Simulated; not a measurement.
# CdHg2Se3: a trial structure relaxed, part 3 of 4

The task: take a trial cell of CdHg2Se3 to zero force and stress.

DFT PBE, scalar-relativistic, plane waves, PAW. Earlier steps stand in the parts before.

## Step 4: Final relaxation

The end of the coarse run is made exact in the group found at a tolerance of 0.06 Å and reduced to its primitive cell.

input.yaml reads:

```yaml
crystal:
  lattice:
    - [3.6807149671, -2.3585369833, 0.0]
    - [3.6807149671, 2.3585369833, 0.0]
    - [-1.0164187497, 0.0, 10.0389726012]
  atoms:
    - { symbol: Cd, position: [0.3641554164, 0.6358445836, 0.0] }
    - { symbol: Hg, position: [0.9948598995, 0.2819683715, 0.6709645268] }
    - { symbol: Hg, position: [0.7180316285, 0.0051401005, 0.3290354732] }
    - { symbol: Se, position: [0.5101356188, 0.4898643812, 0.5] }
    - { symbol: Se, position: [0.9487278772, 0.5359104404, 0.1537136662] }
    - { symbol: Se, position: [0.4640895596, 0.0512721228, 0.8462863338] }
basis:
  ecutwfc: 420
kpoints:
  mp_grid: { grid: [8, 8, 4] }
hamiltonian:
  xc: pbe
scf:
  occupations: { method: gaussian, width: 0.02 }
output:
  forces: true
  stress: true
  eigenvalues: true
  write_density: true
  write_potential: true
  elf: true
  volumetric_format: npy
relax:
  adjacent_minimum: "off"
  f_tol: 0.01
  max_steps: 80
  cell: { stress_tol: 0.05 }
```

Command:

```sh
$ dft run input.yaml --threads 1 --pin off --max-ram 2560MiB --backend cpu --events-out ev --progress --plain --runs-dir out
```

Standard output:

```text
Warning: RAYON_NUM_THREADS=1 ignored (pool sized by the plan → 1); use --threads N
Engine: dft, x86_64-unknown-linux-gnu
Pseudopotentials: kind: paw
Pseudopotential: Cd, paw, valence charge 20, recommended cutoff 420 eV (normal), Cd.paw
Pseudopotential: Hg, paw, valence charge 20, recommended cutoff 420 eV (normal), Hg.paw
Pseudopotential: Se, paw, valence charge 16, recommended cutoff 420 eV (normal), Se.paw
Functional definition: PBE
  parameter kappa = 0.804
  parameter beta = 0.06672455060314922
  exchange = pbe_x(kappa = kappa, mu = beta*pi^2/3)
  correlation = pbe_c(beta = beta)
Crystal: 6 atoms, lattice volume = 174.299 Å³
Basis set: ecut = 420 eV, 3385 PW (Γ), exchange–correlation on 60×60×144 points (8 copies of the dense FFT grid, shifted against one another)
Bands: 65, of which v1, the nominal top of the filled ones, is band 54 counted from 1 (53 counted from 0)
Symmetry: 2 space group operations
Space group: C2 (ITA 5), of the structure as read, at distance tolerance 5.6e-5 Å
k-points: 78 of 256 (time reversal used)
Non-local potential: Cd, projectors of the file, l = 0: 3, l = 1: 2, l = 2: 2, l = 3: 1
Non-local potential: Hg, projectors of the file, l = 0: 3, l = 1: 2, l = 2: 2, l = 3: 1
Non-local potential: Se, projectors of the file, l = 0: 2, l = 1: 2, l = 2: 3, l = 3: 1
PAW form: soft (Blöchl's): semilocal exchange-correlation on the pseudo side does not see the compensation charge
PAW one-centre angular grid: Cd, 590 points (default); XC on 64 Gauss nodes
PAW one-centre angular grid: Hg, 590 points (default); XC on 64 Gauss nodes
PAW one-centre angular grid: Se, 590 points (default); XC on 64 Gauss nodes
Initial density: superposition of atomic densities (neutral atoms: chi_scale 0, normalization atom), corrected by the library's trained network
Initial wavefunctions: pseudopotential atomic-orbital guess
Functional: x = pbe(κ = 0.804, μ = 0.2195149727645171), c = pbe(β = 0.06672455060314922)
SCF iter   1: F=—  HF=-52290.435992 eV  |F-HF|=—  |Δ(HF+E_count)|=         —  Δρ=1.63e-3  dr2=1.43e-2  ethr=1.77e-3  ⟨swp⟩=6.1  Hψ=17844  notcnv=0  defer=13
preconditioner: auto → Resta (q_TF=auto, 2.519 Å⁻¹)  ε∞=4.6  [insulator: Δε(μ)=1.018 eV  Ē_g=10.943 eV  σ=0.020 eV  W_gap=1.00  n_scr=44 (ndim 8)  ℏωp=20.7 eV  f_vac=0.118  D(μ)=0.00/eV (n_scr^D=0)  ε∞_Penn≈4.6]
SCF iter   2: F=—  HF=-52290.437998 eV  |F-HF|=—  |Δ(HF+E_count)|=   2.01e-3  Δρ=7.27e-4  dr2=1.09e-3  ethr=1.32e-5  ⟨swp⟩=2.0  Hψ=8396  notcnv=0  defer=413
SCF iter   3: F=—  HF=-52290.438079 eV  |F-HF|=—  |Δ(HF+E_count)|=   8.13e-5  Δρ=3.54e-4  dr2=2.72e-4  ethr=1.01e-6  ⟨swp⟩=2.0  Hψ=7933  notcnv=0  defer=413
SCF iter   4: F=—  HF=-52290.438165 eV  |F-HF|=—  |Δ(HF+E_count)|=   8.58e-5  Δρ=1.13e-4  dr2=3.11e-5  ethr=2.52e-7  ⟨swp⟩=2.0  Hψ=7933  notcnv=0  defer=413
SCF iter   5: F=—  HF=-52290.438184 eV  |F-HF|=—  |Δ(HF+E_count)|=   1.84e-5  Δρ=4.05e-5  dr2=3.69e-6  ethr=2.88e-8  ⟨swp⟩=2.0  Hψ=7933  notcnv=0  defer=413
SCF iter   6: F=—  HF=-52290.438187 eV  |F-HF|=—  |Δ(HF+E_count)|=   3.33e-6  Δρ=1.10e-5  dr2=2.67e-7  ethr=3.42e-9  ⟨swp⟩=2.0  Hψ=6763  notcnv=0  defer=413
SCF iter   7: F=-52290.438187 eV  HF=-52290.438187 eV  |F-HF|=2.22e-8  |Δ(HF+E_count)|=   2.90e-7  Δρ=3.29e-6  dr2=2.33e-8  ethr=9.26e-11  ⟨swp⟩=13.9  Hψ=34504  notcnv=0
SCF 1 converged in 7 iterations: F = -52290.438187 eV  dr2 = 2.33e-8
relax step   1: F+E_penalty+E_count = -52290.43818740 eV  Δ(F+E_penalty+E_count) = +0.000e0 eV  max|allowed force component| = 2.280e-2 eV/Å  Δτ_max = 0.0000 Å  P = +0.021 GPa  Ω = 174.299 Å³  (7 SCF iters, dr2 threshold 1.00e-7 eV, accepted)
Crystal: 6 atoms, lattice volume = 174.056 Å³
Basis set: ecut = 420 eV, 3387 PW (Γ), exchange–correlation on 60×60×144 points (8 copies of the dense FFT grid, shifted against one another)
Initial density: handed on by an earlier stage of this run
Initial wavefunctions: those handed on with the density
iter 1 solved again at ethr=1.31e-6 eV; its pass at ethr=3.10e-3 eV (dr2=1.41e-3 eV) is discarded
SCF iter   1: F=—  HF=-52290.439028 eV  |F-HF|=—  |Δ(HF+E_count)|=         —  Δρ=9.79e-4  dr2=1.34e-3  ethr=1.31e-6  ⟨swp⟩=3.0  Hψ=22147  notcnv=0
preconditioner: auto → Resta (q_TF=auto, 2.520 Å⁻¹)  ε∞=4.6  [insulator: Δε(μ)=0.953 eV  Ē_g=10.939 eV  σ=0.020 eV  W_gap=1.00  n_scr=44 (ndim 8)  ℏωp=20.7 eV  f_vac=0.115  D(μ)=0.00/eV (n_scr^D=0)  ε∞_Penn≈4.6]
SCF iter   2: F=—  HF=-52290.438664 eV  |F-HF|=—  |Δ(HF+E_count)|=   3.65e-4  Δρ=4.55e-4  dr2=2.19e-4  ethr=1.24e-6  ⟨swp⟩=2.0  Hψ=6172  notcnv=0
SCF iter   3: F=—  HF=-52290.438610 eV  |F-HF|=—  |Δ(HF+E_count)|=   5.33e-5  Δρ=8.36e-5  dr2=1.29e-5  ethr=2.03e-7  ⟨swp⟩=2.0  Hψ=8506  notcnv=0
SCF iter   4: F=—  HF=-52290.438632 eV  |F-HF|=—  |Δ(HF+E_count)|=   2.18e-5  Δρ=3.39e-5  dr2=3.04e-6  ethr=1.19e-8  ⟨swp⟩=2.0  Hψ=8346  notcnv=0
SCF iter   5: F=—  HF=-52290.438632 eV  |F-HF|=—  |Δ(HF+E_count)|=   1.00e-7  Δρ=9.40e-6  dr2=2.36e-7  ethr=2.82e-9  ⟨swp⟩=2.0  Hψ=8346  notcnv=0
SCF iter   6: F=—  HF=-52290.438632 eV  |F-HF|=—  |Δ(HF+E_count)|=   5.91e-8  Δρ=4.28e-6  dr2=4.14e-8  ethr=3.01e-11  ⟨swp⟩=8.5  Hψ=30538  notcnv=0
SCF iter   7: F=-52290.438632 eV  HF=-52290.438632 eV  |F-HF|=1.16e-10  |Δ(HF+E_count)|=   3.15e-8  Δρ=1.92e-6  dr2=6.91e-9  ethr=3.01e-11  ⟨swp⟩=7.5  Hψ=28733  notcnv=0
SCF 2 converged in 7 iterations: F = -52290.438632 eV  dr2 = 6.91e-9
relax step   2: F+E_penalty+E_count = -52290.43863202 eV  Δ(F+E_penalty+E_count) = -4.446e-4 eV  max|allowed force component| = 1.114e-2 eV/Å  Δτ_max = 0.0150 Å  P = +0.002 GPa  Ω = 174.056 Å³  energy of the carried Pulay correction = +4.611e-5 eV  (7 SCF iters, dr2 threshold 3.25e-8 eV, accepted)
Crystal: 6 atoms, lattice volume = 174.258 Å³
Basis set: ecut = 420 eV, 3403 PW (Γ), exchange–correlation on 60×60×144 points (8 copies of the dense FFT grid, shifted against one another)
iter 1 solved again at ethr=1.54e-7 eV; its pass at ethr=3.10e-3 eV (dr2=1.67e-4 eV) is discarded
SCF iter   1: F=—  HF=-52290.438769 eV  |F-HF|=—  |Δ(HF+E_count)|=         —  Δρ=3.21e-4  dr2=1.30e-4  ethr=1.54e-7  ⟨swp⟩=2.0  Hψ=20657  notcnv=0
preconditioner: auto → Resta (q_TF=auto, 2.519 Å⁻¹)  ε∞=4.6  [insulator: Δε(μ)=0.964 eV  Ē_g=10.936 eV  σ=0.020 eV  W_gap=1.00  n_scr=44 (ndim 8)  ℏωp=20.7 eV  f_vac=0.116  D(μ)=0.00/eV (n_scr^D=0)  ε∞_Penn≈4.6]
SCF iter   2: F=—  HF=-52290.438754 eV  |F-HF|=—  |Δ(HF+E_count)|=   1.48e-5  Δρ=1.58e-4  dr2=2.16e-5  ethr=1.20e-7  ⟨swp⟩=2.0  Hψ=5572  notcnv=0
SCF iter   3: F=—  HF=-52290.438744 eV  |F-HF|=—  |Δ(HF+E_count)|=   9.90e-6  Δρ=3.25e-5  dr2=1.65e-6  ethr=2.00e-8  ⟨swp⟩=2.0  Hψ=8346  notcnv=0
SCF iter   4: F=—  HF=-52290.438746 eV  |F-HF|=—  |Δ(HF+E_count)|=   1.73e-6  Δρ=1.10e-5  dr2=3.22e-7  ethr=1.53e-9  ⟨swp⟩=2.0  Hψ=8346  notcnv=0
SCF iter   5: F=—  HF=-52290.438746 eV  |F-HF|=—  |Δ(HF+E_count)|=   8.40e-9  Δρ=3.33e-6  dr2=3.02e-8  ethr=2.98e-10  ⟨swp⟩=2.0  Hψ=8346  notcnv=0
SCF iter   6: F=-52290.438746 eV  HF=-52290.438746 eV  |F-HF|=2.28e-9  |Δ(HF+E_count)|=   6.70e-9  Δρ=1.61e-6  dr2=5.91e-9  ethr=9.55e-12  ⟨swp⟩=7.2  Hψ=27153  notcnv=0
SCF 3 converged in 6 iterations: F = -52290.438746 eV  dr2 = 5.91e-9
relax step   3: F+E_penalty+E_count = -52290.43874566 eV  Δ(F+E_penalty+E_count) = -1.136e-4 eV  max|allowed force component| = 7.131e-3 eV/Å  Δτ_max = 0.0041 Å  P = -0.005 GPa  Ω = 174.258 Å³  energy of the carried Pulay correction = +7.637e-6 eV  (6 SCF iters, dr2 threshold 1.03e-8 eV, accepted)
Initial wavefunctions: pseudopotential atomic-orbital guess (no wavefunctions were taken with the density)
iter 1 solved again at ethr=1.83e-7 eV; its pass at ethr=3.10e-3 eV (dr2=1.98e-4 eV) is discarded
SCF iter   1: F=—  HF=-52290.437983 eV  |F-HF|=—  |Δ(HF+E_count)|=         —  Δρ=1.24e-4  dr2=5.84e-7  ethr=1.83e-7  ⟨swp⟩=3.1  Hψ=31137  notcnv=0
preconditioner: auto → Resta (q_TF=auto, 2.519 Å⁻¹)  ε∞=4.6  [insulator: Δε(μ)=0.961 eV  Ē_g=10.937 eV  σ=0.020 eV  W_gap=1.00  n_scr=44 (ndim 8)  ℏωp=20.7 eV  f_vac=0.116  D(μ)=0.00/eV (n_scr^D=0)  ε∞_Penn≈4.6]
SCF iter   2: F=—  HF=-52290.438554 eV  |F-HF|=—  |Δ(HF+E_count)|=   5.71e-4  Δρ=6.29e-5  dr2=1.48e-7  ethr=5.41e-10  ⟨swp⟩=2.0  Hψ=9049  notcnv=0
SCF iter   3: F=—  HF=-52290.438744 eV  |F-HF|=—  |Δ(HF+E_count)|=   1.90e-4  Δρ=1.73e-6  dr2=1.99e-9  ethr=1.37e-10  ⟨swp⟩=2.0  Hψ=7108  notcnv=0
SCF iter   4: F=—  HF=-52290.438744 eV  |F-HF|=—  |Δ(HF+E_count)|=   1.12e-7  Δρ=3.34e-7  dr2=3.10e-10  ethr=1.84e-12  ⟨swp⟩=2.0  Hψ=8112  notcnv=0
SCF iter   5: F=—  HF=-52290.438744 eV  |F-HF|=—  |Δ(HF+E_count)|=  4.51e-10  Δρ=1.71e-7  dr2=1.04e-10  ethr=1.00e-12  ⟨swp⟩=6.0  Hψ=21455  notcnv=0
SCF iter   6: F=-52290.438744 eV  HF=-52290.438744 eV  |F-HF|=7.28e-12  |Δ(HF+E_count)|=  1.75e-10  Δρ=5.65e-8  dr2=1.29e-11  ethr=1.00e-12  ⟨swp⟩=6.0  Hψ=21418  notcnv=0
SCF 4 converged in 6 iterations: F = -52290.438744 eV  dr2 = 1.29e-11
relax step   4: F+E_penalty+E_count = -52290.43874441 eV  Δ(F+E_penalty+E_count) = +1.251e-6 eV  max|allowed force component| = 7.123e-3 eV/Å  Δτ_max = 0.0000 Å  P = -0.005 GPa  Ω = 174.258 Å³  stress off target by 3.61e-2 GPa  SCF on the basis re-selected at this cell (its energy is not comparable with the rows above)  (6 SCF iters)
basis re-selected at this cell: Δ(F+E_penalty+E_count) = +1.251e-6 eV, ΔP = -0.000 GPa vs the last step (what re-selecting the basis moved, of the pressure what is left beyond the Pulay correction that the steps carried, after the strain that the cell walked since its last selection, with what the two solves' SCF thresholds leave and, on support functions, any second-order correction that the steps lacked; it is no measure of the basis error at this ecutwfc). This SCF's stress stands 3.61e-2 GPa from its target on what of the cell is left free (relax.cell.stress_tol is 5.00e-2 GPa) and its largest allowed force component is 7.12e-3 eV/Å (relax.f_tol is 1.00e-2 eV/Å): within both
SCF converged after 6 iterations
Free energy (F): -52290.438744 eV
Harris-Foulkes:  -52290.438744 eV  (|F-HF|=7.28e-12)
Internal energy: -52290.438744 eV  (E = F + TS)
E sigma→0 (E₀):  -52290.438744 eV
Fermi energy:    8.260014 eV
--- Per-component energies (eV) ---
  E_band       = -2673.259487
  E_kinetic    = 2063.952185
  E_local      = -17677.806575  (includes V_loc(G=0)·N_el)
  E_nonlocal   = -1607.534249
  E_hartree    = 8176.791950
  E_xc         = -927.877022
  E_vxc        = -1037.430634  (∫ρ·V_xc dr)
  E_paw        = -29707.035704  (= ΣΔE_a)
  E_vpaw       = -768.024227  (= ΣTr[D̂ρ^β])
  E_aug_tail   = 0.000074  (compensation charges beyond the density's cutoff)
  E_ewald      = -12610.929403
  E_smearing   = -0.000000  (= −TS)
  E_closure    = -0.000000  (closes the sum)
  Σ components = -52290.438744   (vs F -52290.438744, Δ=0.00e0)
--- Forces (eV/Å), atoms counted from 1 ---
  atom   1  Cd    -0.00000000     0.00021826    -0.00000000
  atom   2  Hg     0.00086505    -0.00164490    -0.00187853
  atom   3  Hg    -0.00086505    -0.00164490     0.00187853
  atom   4  Se    -0.00000000     0.00103386    -0.00000000
  atom   5  Se     0.00712297     0.00101891    -0.00086257
  atom   6  Se    -0.00712297     0.00101891     0.00086257
  max |Σ_I F_I| component: 1.36e-7 eV/Å
--- Stress (GPa, compression-positive) ---
       -0.023344       0.000000       0.014640
        0.000000       0.026258       0.000000
        0.014640       0.000000      -0.019213
  P = ⅓ Tr σ = -0.0054 GPa (-0.054 kbar)
--- Band table (eV; the first three rows and the last of 78) ---
  k-point 0: bands = ["-106.5378", "-106.5378", "-93.9685", "-55.1035", "-55.1030", "-55.0554", "-55.0372", "-55.0153", "-54.9598", "-54.9595", "-54.9086", "-54.9086", "-39.3052", "-39.3013", "-39.1724", "-39.1545", "-39.1544", "-39.1498", "-39.1351", "-39.1351", "-39.1161", "-39.1006", "-39.1006", "-39.0278", "-39.0278", "-39.0237", "-39.0237", "-5.0705", "-4.4200", "-4.4045", "-0.1483", "-0.0032", "0.0379", "0.0480", "0.1307", "0.8548", "1.0446", "1.3038", "1.3269", "1.4565", "1.4802", "1.7305", "1.7481", "1.7817", "1.7938", "3.7161", "3.8476", "6.0777", "6.1230", "6.6474", "6.8895", "7.3059", "7.4737", "7.7536", "8.7403", "10.5041", "10.7054", "11.7407", "12.3123", "13.3419", "13.5820", "13.8514", "14.6864", "14.9986", "15.9899"]
  k-point 1: bands = ["-106.5378", "-106.5378", "-93.9685", "-55.1035", "-55.1030", "-55.0554", "-55.0372", "-55.0153", "-54.9598", "-54.9595", "-54.9086", "-54.9086", "-39.3052", "-39.3013", "-39.1724", "-39.1545", "-39.1544", "-39.1498", "-39.1351", "-39.1351", "-39.1161", "-39.1006", "-39.1006", "-39.0278", "-39.0278", "-39.0237", "-39.0237", "-5.0262", "-4.6391", "-4.2224", "-0.1566", "0.0071", "0.0347", "0.0524", "0.1305", "0.7725", "1.0595", "1.3005", "1.3636", "1.4637", "1.4811", "1.7304", "1.7486", "1.7822", "1.7940", "3.5703", "4.1894", "5.5973", "6.2382", "6.7263", "6.8797", "7.3109", "7.4850", "7.7658", "9.0308", "10.2518", "10.6008", "11.7216", "12.7466", "13.3534", "13.5434", "13.9948", "14.4653", "14.9352", "15.8329"]
  k-point 2: bands = ["-106.5378", "-106.5378", "-93.9685", "-55.1035", "-55.1030", "-55.0554", "-55.0372", "-55.0153", "-54.9598", "-54.9595", "-54.9086", "-54.9086", "-39.3052", "-39.3013", "-39.1724", "-39.1545", "-39.1544", "-39.1498", "-39.1351", "-39.1351", "-39.1161", "-39.1006", "-39.1006", "-39.0278", "-39.0278", "-39.0237", "-39.0237", "-4.9466", "-4.7865", "-4.1474", "-0.1646", "0.0186", "0.0301", "0.0572", "0.1301", "0.7066", "1.0632", "1.2986", "1.3934", "1.4716", "1.4809", "1.7303", "1.7491", "1.7827", "1.7943", "3.5153", "4.6008", "5.1070", "6.2408", "6.8008", "6.8511", "7.3167", "7.4853", "7.7797", "9.5539", "9.7862", "10.4915", "11.7204", "13.3026", "13.5187", "13.6774", "13.7262", "14.1207", "14.8762", "15.6611"]
  k-point 77: bands = ["-106.5378", "-106.5378", "-93.9685", "-55.1036", "-55.1030", "-55.0554", "-55.0373", "-55.0154", "-54.9598", "-54.9595", "-54.9087", "-54.9087", "-39.3052", "-39.3013", "-39.1723", "-39.1545", "-39.1544", "-39.1497", "-39.1351", "-39.1351", "-39.1161", "-39.1006", "-39.1006", "-39.0279", "-39.0278", "-39.0237", "-39.0236", "-4.7027", "-4.3360", "-4.2246", "-0.0291", "0.0778", "0.1344", "0.1382", "0.1488", "1.0358", "1.1092", "1.3369", "1.3606", "1.4560", "1.5631", "1.8136", "1.8223", "1.8310", "1.8587", "3.5634", "4.0962", "4.4646", "5.2315", "5.7631", "5.8922", "5.9032", "6.6103", "7.0234", "9.6330", "10.2830", "10.3263", "11.5102", "11.7583", "12.3230", "13.8604", "14.6360", "15.0088", "16.3147", "16.6886"]
--- Relaxed structure (3 steps of the walk, 3 accepted, 1 SCFs on fresh bases) ---
  F+E_penalty+E_count = -52290.43874441 eV   max|allowed force component| = 7.123e-3 eV/Å   (the final SCF, on the basis selected at the relaxed cell)
  cell:  # Å, volume = 174.2585 Å³
    - [3.6762605133285104, -2.36644953165227, 0.005341341978178056]
    - [3.6762605133285104, 2.36644953165227, 0.005341341978178053]
    - [-1.0006204125222102, -8.853693832861566e-18, 10.013764788449096]
  atoms:
    - { symbol: Cd, position: [0.36267638140814884, 0.6373236185918512, -2.168404344971009e-19] }
    - { symbol: Hg, position: [0.9961470490571037, 0.28202608773422255, 0.6706306754526739] }
    - { symbol: Hg, position: [0.7179739122657777, 0.003852950942896602, 0.3293693245473262] }
    - { symbol: Se, position: [0.511019827691384, 0.4889801723086161, 0.5] }
    - { symbol: Se, position: [0.9466299123331887, 0.5344470827556023, 0.15407518936140394] }
    - { symbol: Se, position: [0.46555291724439773, 0.053370087666811436, 0.8459248106385963] }
```

Run time: 3 min. Hardware: 1 thread of Intel Xeon 6975P-C (Granite Rapids), shared host; peak memory 0.88 GiB.

Relaxation path:

| step | energy from step 1 (eV/cell) | largest force component (eV/Å) | pressure (GPa) | volume (Å³) |
| --- | --- | --- | --- | --- |
| 1 | 0.0000 | 0.0228 | 0.02 | 174.30 |
| 2 | -0.0004 | 0.0111 | 0.00 | 174.06 |
| 3 | -0.0006 | 0.0071 | -0.01 | 174.26 |
| 4 | -0.0006 | 0.0071 | -0.01 | 174.26 |

Step 1 is the start. Step 4 repeats the geometry before it on a plane-wave basis chosen anew for that cell, so its energy need not be comparable with the rows above.

Lengths and angles in the start's conventional setting:

|  | before | after | change |
| --- | --- | --- | --- |
| a (Å) | 7.361 | 7.353 | -0.1 % |
| b (Å) | 4.717 | 4.733 | +0.3 % |
| c (Å) | 10.090 | 10.064 | -0.3 % |
| β (°) | 95.78 | 95.62 | -0.2 % |
| volume (Å³/atom) | 29.05 | 29.04 | 0.0 % |
| shortest distance (Å) | 2.512 | 2.514 | 0.0 % |
| space group (0.01 Å) | C2 | C2 | same |

Forces and stress were held to the start's 2 operations: a distortion of lower symmetry was not tested.

The maps below are laid out on this run's own conventional cell (a, b, c = 7.353, 4.733, 10.064 Å).

Density in a lattice plane of the grid's cell (edges 7.35 and 10.06 Å, at 0.137 of the third edge), which holds Cd and Hg.

Values in e/Å³, 12 rows by 8 columns:
```
 0.03  0.03  0.07  0.27  1.52  0.30  0.45  0.20
 0.05  0.09  0.12  0.07  0.06  0.28  1.41  0.36
 0.17  2.32  0.57  0.04  0.02  0.11  0.29  0.11
 0.67 15.53  2.25  0.06  0.04  0.04  0.03  0.03
 0.25  1.61  0.27  0.14  0.38  0.14  0.02  0.03
 0.11  0.08  0.05  0.35  1.92  0.35  0.05  0.08
 0.25  0.03  0.02  0.14  0.38  0.14  0.27  1.61
 0.67  0.03  0.03  0.04  0.04  0.06  2.25 15.53
 0.17  0.11  0.29  0.11  0.02  0.04  0.57  2.32
 0.05  0.36  1.41  0.28  0.06  0.07  0.12  0.09
 0.03  0.20  0.45  0.30  1.52  0.27  0.07  0.03
 0.02  0.04  0.08  1.01 25.67  1.01  0.08  0.04
```
Columns run along the first of these edges and rows up along the second, over one cell in 8 and 12 even steps from the bottom left corner. Atoms in the plane (fractional): Cd at (0.50, 1.00), Hg at (0.14, 0.67), Hg at (0.86, 0.33).

ELF in the same plane.

Values, 12 rows by 8 columns:
```
0.05 0.06 0.21 0.16 0.35 0.28 0.70 0.63
0.06 0.18 0.30 0.16 0.11 0.70 0.82 0.82
0.22 0.43 0.29 0.09 0.02 0.43 0.79 0.45
0.37 0.72 0.45 0.08 0.11 0.04 0.08 0.05
0.25 0.40 0.24 0.50 0.76 0.48 0.03 0.06
0.22 0.16 0.07 0.82 0.79 0.82 0.07 0.16
0.25 0.06 0.03 0.48 0.76 0.50 0.24 0.40
0.37 0.05 0.08 0.04 0.11 0.08 0.45 0.72
0.22 0.45 0.79 0.43 0.02 0.09 0.29 0.43
0.06 0.82 0.82 0.70 0.11 0.16 0.30 0.18
0.05 0.63 0.70 0.28 0.35 0.16 0.21 0.06
0.02 0.06 0.12 0.28 0.91 0.28 0.12 0.06
```
Columns run along the first of these edges and rows up along the second, over one cell in 8 and 12 even steps from the bottom left corner. Atoms in the plane (fractional): Cd at (0.50, 1.00), Hg at (0.14, 0.67), Hg at (0.86, 0.33).

Both are smooth fields of the valence electrons: close to the nuclei they are not physical.

The highest ELF values outside the cores: 0.88 beside Se, off the lines to its neighbours, 0.9 Å from Se; 0.83 in the shell around Se, 0.9 Å from Se; 0.82 on the Se–Cd line, 0.9 Å from Se.

[end of part 3 of 4]
